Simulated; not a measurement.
# OH on GaN (100), part 4 of 4

The task, for GaN: cut and relax a (100) slab, then find where and how strongly OH adsorbs.

DFT PBE+D3(BJ), scalar-relativistic, plane waves, PAW. The steps go on from the part before.

**6. OH put at a bridge (N-N) site**

The COD entry's cell or inner coordinates are ideal or old and differ from later refinements, so a difference from it is no clean test against experiment.

File input.yaml:

```yaml
crystal:
  lattice:
    - [6.3931260421, 0.0, 0.0]
    - [0.0, 5.2085710332, 0.0]
    - [0.0, 0.0, 26.3393778224]
  atoms:
    - { symbol: Ga, position: [0.5, 0.0008110333, 0.3227107359] }
    - { symbol: Ga, position: [0.0, 0.0008110333, 0.3227107359] }
    - { symbol: "N", position: [0.5, 0.6241889667, 0.3227107359] }
    - { symbol: "N", position: [0.0, 0.6241889667, 0.3227107359] }
    - { symbol: Ga, position: [0.75, 0.5008110333, 0.357744527] }
    - { symbol: Ga, position: [0.25, 0.5008110333, 0.357744527] }
    - { symbol: "N", position: [0.75, 0.1241889667, 0.357744527] }
    - { symbol: "N", position: [0.25, 0.1241889667, 0.357744527] }
    - { symbol: Ga, position: [0.75, 0.0008110333, 0.4278121092] }
    - { symbol: Ga, position: [0.25, 0.0008110333, 0.4278121092] }
    - { symbol: "N", position: [0.75, 0.6241889667, 0.4278121092] }
    - { symbol: "N", position: [0.25, 0.6241889667, 0.4278121092] }
    - { symbol: Ga, position: [0.0, 0.4985855045, 0.4608381377] }
    - { symbol: Ga, position: [0.5, 0.4985855045, 0.4608381377] }
    - { symbol: "N", position: [0.0, 0.1229993672, 0.4618883636] }
    - { symbol: "N", position: [0.5, 0.1229993672, 0.4618883636] }
    - { symbol: Ga, position: [0.0, 0.0043984817, 0.5361282166] }
    - { symbol: Ga, position: [0.5, 0.0043984817, 0.5361282166] }
    - { symbol: "N", position: [0.0, 0.6289320429, 0.533663122] }
    - { symbol: "N", position: [0.5, 0.6289320429, 0.533663122] }
    - { symbol: Ga, position: [0.25, 0.4697423871, 0.5575216396] }
    - { symbol: Ga, position: [0.75, 0.4697423871, 0.5575216396] }
    - { symbol: "N", position: [0.25, 0.1228212711, 0.5671397584] }
    - { symbol: "N", position: [0.75, 0.1228212711, 0.5671397584] }
    - { symbol: O, position: [0.625, 0.875876657, 0.5959938948], spin: 1.0 }
    - { symbol: H, position: [0.6317462672, 0.7995278884, 0.6294039474] }
basis:
  ecutwfc: 420
kpoints:
  mp_grid: { grid: [4, 5, 1] }
hamiltonian:
  xc: pbe
  dispersion: d3bj
scf:
  occupations: { method: gaussian, width: 0.05 }
output:
  forces: true
  eigenvalues: true
  populations: true
  write_density: true
  write_potential: true
  elf: true
  volumetric_format: npy
magnetization:
  spin_polarized: true
relax:
  adjacent_minimum: "off"
  f_tol: 0.03
  max_steps: 70
  constraints: [{ sites: [0, 1, 2, 3, 4, 5, 6, 7, 8, 9, 10, 11] }]
efield:
  axis: 3
  dipole_correction: true
```

Run with:

```console
$ dft run input.yaml --threads 8 --pin off --max-ram 22528MiB --backend cpu --events-out ev --progress --plain --runs-dir out
```

What it wrote:

```text
Warning: RAYON_NUM_THREADS=8 ignored (pool sized by the plan → 8); use --threads N
Engine: dft, x86_64-unknown-linux-gnu
Pseudopotentials: kind: paw
Pseudopotential: Ga, paw, valence charge 13, recommended cutoff 420 eV (normal), Ga.paw
Pseudopotential: N, paw, valence charge 5, recommended cutoff 420 eV (normal), N.paw
Pseudopotential: O, paw, valence charge 6, recommended cutoff 420 eV (normal), O.paw
Pseudopotential: H, paw, valence charge 1, recommended cutoff 420 eV (normal), H.paw
Functional definition: PBE
  parameter kappa = 0.804
  parameter beta = 0.06672455060314922
  exchange = pbe_x(kappa = kappa, mu = beta*pi^2/3)
  correlation = pbe_c(beta = beta)
Crystal: 26 atoms, lattice volume = 877.076 Å³
Basis set: ecut = 420 eV, 17201 PW (Γ), exchange–correlation on 90×72×360 points (8 copies of the dense FFT grid, shifted against one another)
Bands: 138, of which v1, the nominal top of the filled ones, is band 112 counted from 1 (111 counted from 0)
Symmetry: 1 space group operations
k-points: 11 of 20 (time reversal used)
Non-local potential: Ga, projectors of the file, l = 0: 2, l = 1: 2, l = 2: 3, l = 3: 1
Non-local potential: N, projectors of the file, l = 0: 2, l = 1: 2, l = 2: 1
Non-local potential: O, projectors of the file, l = 0: 2, l = 1: 2, l = 2: 1
Non-local potential: H, projectors of the file, l = 0: 2, l = 1: 1
PAW form: soft (Blöchl's): semilocal exchange-correlation on the pseudo side does not see the compensation charge
PAW one-centre angular grid: Ga, 590 points (default); XC on 64 Gauss nodes
PAW one-centre angular grid: N, 110 points (default); XC on 64 Gauss nodes
PAW one-centre angular grid: O, 110 points (default); XC on 64 Gauss nodes
PAW one-centre angular grid: H, 110 points (default); XC on 64 Gauss nodes
Initial density: superposition of atomic densities (neutral atoms: chi_scale 0, normalization atom)
Starting moments: Σ|m| = 1 μB on 1 of 26 sites
Initial wavefunctions: pseudopotential atomic-orbital guess
Functional: x = pbe(κ = 0.804, μ = 0.2195149727645171), c = pbe(β = 0.06672455060314922)
SCF iter   1: F=—  HF=-50618.714878 eV  |F-HF|=—  |Δ(HF+E_count)|=         —  Δρ=4.86e-2 (↑4.80e-2 ↓4.86e-2)  dr2=1.01e2  dr2_m=5.44e-1  M=1.000 μB ∫|m|=1.049 μB  β_m=0.30  ethr=3.10e-3  p=0.000 e·Å  D=8.99e-7 V/Å  ΔV_dip=-0.00 eV  dr2_dipole=2.13e-2  V_vac-E_F(+/−)=8.05/8.05 eV  ⟨swp⟩=6.8  Hψ=12138  notcnv=0  defer=288
efield: sawtooth ramp at fractional position 0.9261 (placed from the atoms, in the widest stretch of the axis that holds none; the zero of the levels goes with the place), width 0.1000; the density the first Hamiltonian is built on has a dipole p = 0.000 e·Å; the dipole correction subtracts the counter field D = 8.99e-7 V/Å, which shifts the + side's vacuum level by -0.00 eV against the − side's; the planar-averaged density in the ramp window peaks in size at 7.7e-6 e/Å³
preconditioner: auto → Resta (q_TF=auto, 2.172 Å⁻¹)  ε∞=2.4  [insulator: Δε(μ)=0.481 eV  Ē_g=15.594 eV  σ=0.050 eV  W_gap=1.00  n_scr=148 (ndim 8)  ℏωp=18.7 eV  f_vac=0.618  D(μ)=0.00/eV (n_scr^D=0)  ε∞_Penn≈2.4  vacuum switching on, ρ_ref=1.8e-2 e/Å³]
spin=Collinear: Resta preconditioning applied to the charge; magnetization (m = ρ↑ − ρ↓) channel mixes plain (no charge-response kernel on spin).
SCF iter   2: F=—  HF=-50593.915645 eV  |F-HF|=—  |Δ(HF+E_count)|=    2.48e1  Δρ=1.93e-2 (↑1.80e-2 ↓1.93e-2)  dr2=1.33e1  dr2_m=2.37e-1  M=0.900 μB ∫|m|=0.966 μB  β_m=0.30  ethr=3.10e-3  p=-0.049 e·Å  D=-1.02e-2 V/Å  ΔV_dip=0.27 eV  dr2_dipole=5.14e-2  V_vac-E_F(+/−)=5.78/5.51 eV  ⟨swp⟩=3.6  Hψ=6308  notcnv=0  defer=472  κ⁻¹=1.0e0(r=1)
SCF iter   3: F=—  HF=-50591.047912 eV  |F-HF|=—  |Δ(HF+E_count)|=    2.87e0  Δρ=1.11e-2 (↑1.07e-2 ↓1.11e-2)  dr2=1.74e0  dr2_m=1.35e-1  M=0.906 μB ∫|m|=0.959 μB  β_m=0.30  ethr=3.10e-3  p=0.093 e·Å  D=1.92e-2 V/Å  ΔV_dip=-0.51 eV  dr2_dipole=4.90e-3  V_vac-E_F(+/−)=4.30/4.81 eV  ⟨swp⟩=3.1  Hψ=4502  notcnv=0  defer=483  κ⁻¹=1.9e-2(r=2)
[... 66 lines left out ...]
  atom   8  N     -0.00135860     0.52531276    -1.20213931
  atom   9  Ga    -0.00082451    -0.39582320     0.38336897
  atom  10  Ga    -0.00003522    -0.42496513     0.35507366
  atom  11  N      0.01557441     0.12338939     0.41213503
  atom  12  N     -0.01432773     0.04480189     0.52312707
  atom  13  Ga    -0.00030255     0.00075480     0.00124896
  atom  14  Ga     0.00021227     0.00073057    -0.00006744
  atom  15  N     -0.00016424    -0.00024044    -0.00090856
  atom  16  N      0.00035237    -0.00005747    -0.00145144
  atom  17  Ga    -0.00108079     0.00069721     0.00067437
  atom  18  Ga     0.00054452     0.00113596     0.00232532
  atom  19  N     -0.00031442    -0.00076929    -0.00163418
  atom  20  N      0.00091556    -0.00082682     0.00008801
  atom  21  Ga    -0.00029422    -0.00109629    -0.00027337
  atom  22  Ga     0.00022379     0.00174857     0.00203999
  atom  23  N     -0.00009826    -0.00033091    -0.00090243
  atom  24  N     -0.00005912    -0.00212560     0.00038337
  atom  25  O      0.01016247    -0.02347543     0.02481655
  atom  26  H     -0.01042001     0.02202559    -0.02681605
  max |Σ_I F_I| component: 3.75e-6 eV/Å
--- Band table (eV; the first three rows and the last of 22) ---
[... 4 lines left out ...]
--- Relaxed structure (26 steps of the walk, 23 accepted, 0 SCFs on fresh bases) ---
  F+E_penalty+E_count = -50594.97569139 eV   max|allowed force component| = 2.682e-2 eV/Å
  atoms:
    - { symbol: Ga, position: [0.49999999999999994, 0.0008110333, 0.32271073589999993] }
    - { symbol: Ga, position: [0.0, 0.0008110333, 0.32271073589999993] }
    - { symbol: N, position: [0.49999999999999994, 0.6241889666999999, 0.32271073589999993] }
    - { symbol: N, position: [0.0, 0.6241889666999999, 0.32271073589999993] }
    - { symbol: Ga, position: [0.7499999999999999, 0.5008110332999999, 0.3577445269999999] }
    - { symbol: Ga, position: [0.24999999999999997, 0.5008110332999999, 0.3577445269999999] }
    - { symbol: N, position: [0.7499999999999999, 0.12418896669999997, 0.3577445269999999] }
    - { symbol: N, position: [0.24999999999999997, 0.12418896669999997, 0.3577445269999999] }
    - { symbol: Ga, position: [0.7499999999999999, 0.0008110333, 0.42781210919999996] }
    - { symbol: Ga, position: [0.24999999999999997, 0.0008110333, 0.42781210919999996] }
    - { symbol: N, position: [0.7499999999999999, 0.6241889666999999, 0.42781210919999996] }
    - { symbol: N, position: [0.24999999999999997, 0.6241889666999999, 0.42781210919999996] }
    - { symbol: Ga, position: [-0.0016623578221183304, 0.5025127693983109, 0.4623050394726915] }
    - { symbol: Ga, position: [0.5016523862669926, 0.5024941050817607, 0.46218122680411533] }
    - { symbol: N, position: [-0.0004903661715399456, 0.12549227220013695, 0.4616013516929819] }
    - { symbol: N, position: [0.5004618237292968, 0.12562619269097883, 0.46155887449913097] }
    - { symbol: Ga, position: [0.008371364558165506, 0.0012456601007755134, 0.5346743262934776] }
    - { symbol: Ga, position: [0.4918232501732316, 0.0015630192376766229, 0.5346236668650886] }
    - { symbol: N, position: [-0.0013801673918862165, 0.6290324085680433, 0.533418041420112] }
    - { symbol: N, position: [0.5013701731333903, 0.6294818661970346, 0.5330958063194261] }
    - { symbol: Ga, position: [0.25047663099447764, 0.47728358802622395, 0.5579707001178182] }
    - { symbol: Ga, position: [0.7490699643617637, 0.5056042241733134, 0.5699916463421933] }
    - { symbol: N, position: [0.2500802912739311, 0.1281906444544824, 0.5672544111670014] }
    - { symbol: N, position: [0.7501964089857825, 0.1419932781402285, 0.5579748545390876] }
    - { symbol: O, position: [0.7374656459825424, 0.6245757437477296, 0.6349903391429393] }
    - { symbol: H, position: [0.7654463739362117, 0.49091228853079594, 0.6597410120356255] }
--- Löwdin populations: 26 sites ---
  site symbol       q [e]    m [muB]
     0     Ga     12.2038    -0.0037
     1     Ga     12.2039    -0.0038
     2      N      5.7233     0.0177
     3      N      5.7233     0.0181
     4     Ga     12.2433    -0.0007
     5     Ga     12.2444    -0.0010
     6      N      5.7177     0.0062
     7      N      5.7171     0.0109
     8     Ga     12.2188    -0.0034
     9     Ga     12.2241     0.0038
    10      N      5.7388     0.0051
    11      N      5.7408     0.0076
    12     Ga     12.2323    -0.0018
    13     Ga     12.2321    -0.0017
    14      N      5.7273     0.0606
    15      N      5.7279     0.0589
    16     Ga     12.2040    -0.0162
    17     Ga     12.2025    -0.0161
    18      N      5.7436     0.0143
    19      N      5.7426     0.0162
    20     Ga     12.1393    -0.0006
    21     Ga     12.1031    -0.0119
    22      N      5.7530     0.0069
    23      N      5.5419     0.7681
    24      O      6.7102     0.0304
    25      H      0.5922     0.0000
  spilling = 0.002908 (of n_electrons = 223.000000)
```

Wall time 21 min (8 threads of Intel Xeon Platinum 8488C (Sapphire Rapids), shared host); peak memory 5.3 GiB.

Step by step:

| step | E - E(step 1) (eV/cell) | largest force component (eV/Å) |
| --- | --- | --- |
| 1 | 0.0000 | 4.5265 |
| 2 | -1.3459 | 3.5063 |
| 3 | -2.5186 | 2.4557 |
| 4 | -3.0635 | 1.9754 |
| 5 | -3.4812 | 1.4273 |
| 6 | -3.6833 | 0.3733 |
| 7 | -3.8020 | 0.6180 |
| 8 | -3.8927 | 0.3695 |
| 9 | -3.9587 | 0.3901 |
| 10 | -4.0041 | 0.4694 |
| 11 | -4.0283 | 0.1740 |
| 12 | -4.0404 | 0.2243 |
| 13 | -4.0416 | 0.1748 |
| 14 | -4.0149 | 0.5788 |
| 15 | -4.0482 | 0.0460 |
| 16 | -4.0470 | 0.3956 |
| 17 | -4.0496 | 0.0331 |
| 18 | -4.0508 | 0.0585 |
| 19 | -4.0519 | 0.0533 |
| 20 | -4.0529 | 0.2222 |
| 21 | -4.0543 | 0.1091 |
| 22 | -4.0546 | 0.0795 |
| 23 | -4.0557 | 0.0338 |
| 24 | -4.0565 | 0.0089 |
| 25 | -4.0279 | 1.1956 |
| 26 | -4.0566 | 0.0268 |

Step 1 is the start. Steps 14, 16, 25 were tried and not accepted.

From the log: work function 5.86 eV (top face), 5.09 eV (bottom face); gap on the mesh 0.02 eV, too small against the smearing to count; dipole along +c -0.141 e·Å per cell.

Plane-averaged electrostatic potential energy of an electron across the slab, counted from the Fermi level:

(z (Å), V (eV)): (2.63, 5.09), (2.93, 5.09), (3.51, 5.09), (3.80, 5.09), (4.39, 5.09), (4.68, 5.09), (5.27, 5.08), (5.56, 5.08), (5.85, 5.07), (6.44, 4.99), (6.73, 4.87), (7.32, 4.03), (7.61, 2.66), (8.19, -4.12), (8.49, -6.86), (8.78, -7.86), (9.37, -7.40), (9.66, -5.39), (10.24, 0.32), (10.54, -0.18), (11.12, -6.39), (11.41, -8.02), (11.71, -8.49), (12.29, -6.54), (12.58, -3.37), (13.17, 0.77), (13.46, -1.35), (14.05, -8.24), (14.34, -9.59), (14.63, -9.11), (15.22, -3.34), (15.51, 0.47), (16.10, 4.40), (16.39, 4.18), (16.97, 4.21), (17.27, 4.64), (17.56, 5.23), (18.14, 5.79), (18.44, 5.84), (19.02, 5.85), (19.32, 5.86), (19.90, 5.86), (20.19, 5.86), (20.49, 5.86), (21.07, 5.86), (21.36, 5.86), (21.95, 5.86), (22.24, 5.86), (22.83, 5.86), (23.12, 5.86)

Per atom:

| atom | moment in the atom's sphere (μB) | Löwdin electrons |
| --- | --- | --- |
| Ga1 | 0.00 | 12.20 |
| Ga2 | 0.00 | 12.20 |
| N3 | 0.01 | 5.72 |
| N4 | 0.01 | 5.72 |
| Ga5 | 0.00 | 12.24 |
| Ga6 | 0.00 | 12.24 |
| N7 | 0.00 | 5.72 |
| N8 | 0.01 | 5.72 |
| Ga9 | 0.00 | 12.22 |
| Ga10 | 0.00 | 12.22 |
| N11 | 0.00 | 5.74 |
| N12 | 0.01 | 5.74 |
| Ga13 | 0.00 | 12.23 |
| Ga14 | 0.00 | 12.23 |
| N15 | 0.05 | 5.73 |
| N16 | 0.05 | 5.73 |
| Ga17 | 0.00 | 12.20 |
| Ga18 | 0.00 | 12.20 |
| N19 | 0.01 | 5.74 |
| N20 | 0.01 | 5.74 |
| Ga21 | 0.00 | 12.14 |
| Ga22 | 0.00 | 12.10 |
| N23 | 0.00 | 5.75 |
| N24 | 0.52 | 5.54 |
| O25 | 0.01 | 6.71 |
| H26 | 0.00 | 0.59 |

The Löwdin counts miss 0.65 of the 223 electrons, which the atomic orbitals do not span, so they are no charges.

Density in a lattice plane of the grid's cell (edges 5.21 and 26.34 Å, at 0.749 of the third edge), which holds Ga and N and O and H.

Ten even steps from ' ' (-0.01 e/Å³) to '@' (28.63 e/Å³):
```
            
            
            
            
            
            
        ..  
            
  ..  ..    
            
..          
            
  ..  @@    
            
            
            
            
            
            
            
```
Columns run along the first of these edges and rows up along the second, over one cell in 6 and 20 even steps from the bottom left corner. Atoms in the plane (fractional): Ga at (0.50, 0.36), N at (0.12, 0.36), Ga at (0.00, 0.43), N at (0.62, 0.43), Ga at (0.51, 0.57), N at (0.14, 0.56), O at (0.62, 0.63), H at (0.49, 0.66).

ELF in the same plane.

Ten even steps from '0' (0.00) to '9' (0.93):
```
000000
000000
000000
000000
000000
001200
003987
361240
834110
000000
110783
131582
843020
110000
000000
000000
000000
000000
000000
000000
```
Columns run along the first of these edges and rows up along the second, over one cell in 6 and 20 even steps from the bottom left corner. Atoms in the plane (fractional): Ga at (0.50, 0.36), N at (0.12, 0.36), Ga at (0.00, 0.43), N at (0.62, 0.43), Ga at (0.51, 0.57), N at (0.14, 0.56), O at (0.62, 0.63), H at (0.49, 0.66).

Both are smooth fields of the valence electrons: close to the nuclei they are not physical.

Spin density (up less down) in a lattice plane of the grid's cell (edges 5.21 and 26.34 Å, at 0.749 of the third edge), which holds Ga and N and O and H.

Ten even steps from ' ' (0.00 e/Å³) to '@' (0.91 e/Å³):
```
            
            
            
            
            
            
            
            
  @@        
            
            
            
            
            
            
            
            
            
            
            
```
Columns run along the first of these edges and rows up along the second, over one cell in 6 and 20 even steps from the bottom left corner. Atoms in the plane (fractional): Ga at (0.50, 0.36), N at (0.12, 0.36), Ga at (0.00, 0.43), N at (0.62, 0.43), Ga at (0.51, 0.57), N at (0.14, 0.56), O at (0.62, 0.63), H at (0.49, 0.66).

The highest ELF values outside the cores: 0.98 at H; 0.89 beside N, off the lines to its neighbours, 0.7 Å from N; 0.89 on the N–Ga line, 0.7 Å from N.

**7. Adsorption of OH: the sites compared**

The adsorption energy counts from the clean slab and the free OH (-580.221 eV, from a separate run in a box, with its spin free); negative means bound. Places are fractions of a and b; there is one adsorbate per 33.3 Å². Heights count from the highest slab atom, and bonded means within 1.25 times the sum of covalent radii.

| start | ends at | E_ads (eV) | height (Å) | shortest contact (Å) | Δφ, top (eV) | Δ dipole (e·Å) | moment (μB) | in one piece |
| --- | --- | --- | --- | --- | --- | --- | --- | --- |
| top (N) at (0.75, 0.12) | (0.75, 0.99), 1 bonded | -1.12 | 1.10 | O–N 1.48 | n/a | +0.063 | 0.90 | yes |
| hollow (nearest N) at (0.33, 0.74) | (0.26, 0.62), 1 bonded | -2.79 | 1.71 | O–Ga 1.82 | n/a | -0.114 | 0.97 | yes |
| bridge (N-N) at (0.62, 0.88) | (0.74, 0.62), 1 bonded | -2.79 | 1.71 | O–Ga 1.82 | n/a | -0.113 | 0.97 | yes |

**8. What came out**

This closing draws on all 4 parts.

```
                   quantity                                                                     value
clean slab: gap on the mesh               0.70 eV (a mesh can miss band crossings, so it may be none)
clean slab: dipole along +c                                                       -0.028 e·Å per cell
             OH: lowest end  E_ads -2.79 eV, from the hollow (nearest N) start, 1 bonded, 1.71 Å high
```

In words: The strongest binding of OH is 2.79 eV, a strong chemical bond; the ends span 1.67 eV. On the way to the lowest end the anchoring atom slid 0.8 Å from where it was put. 
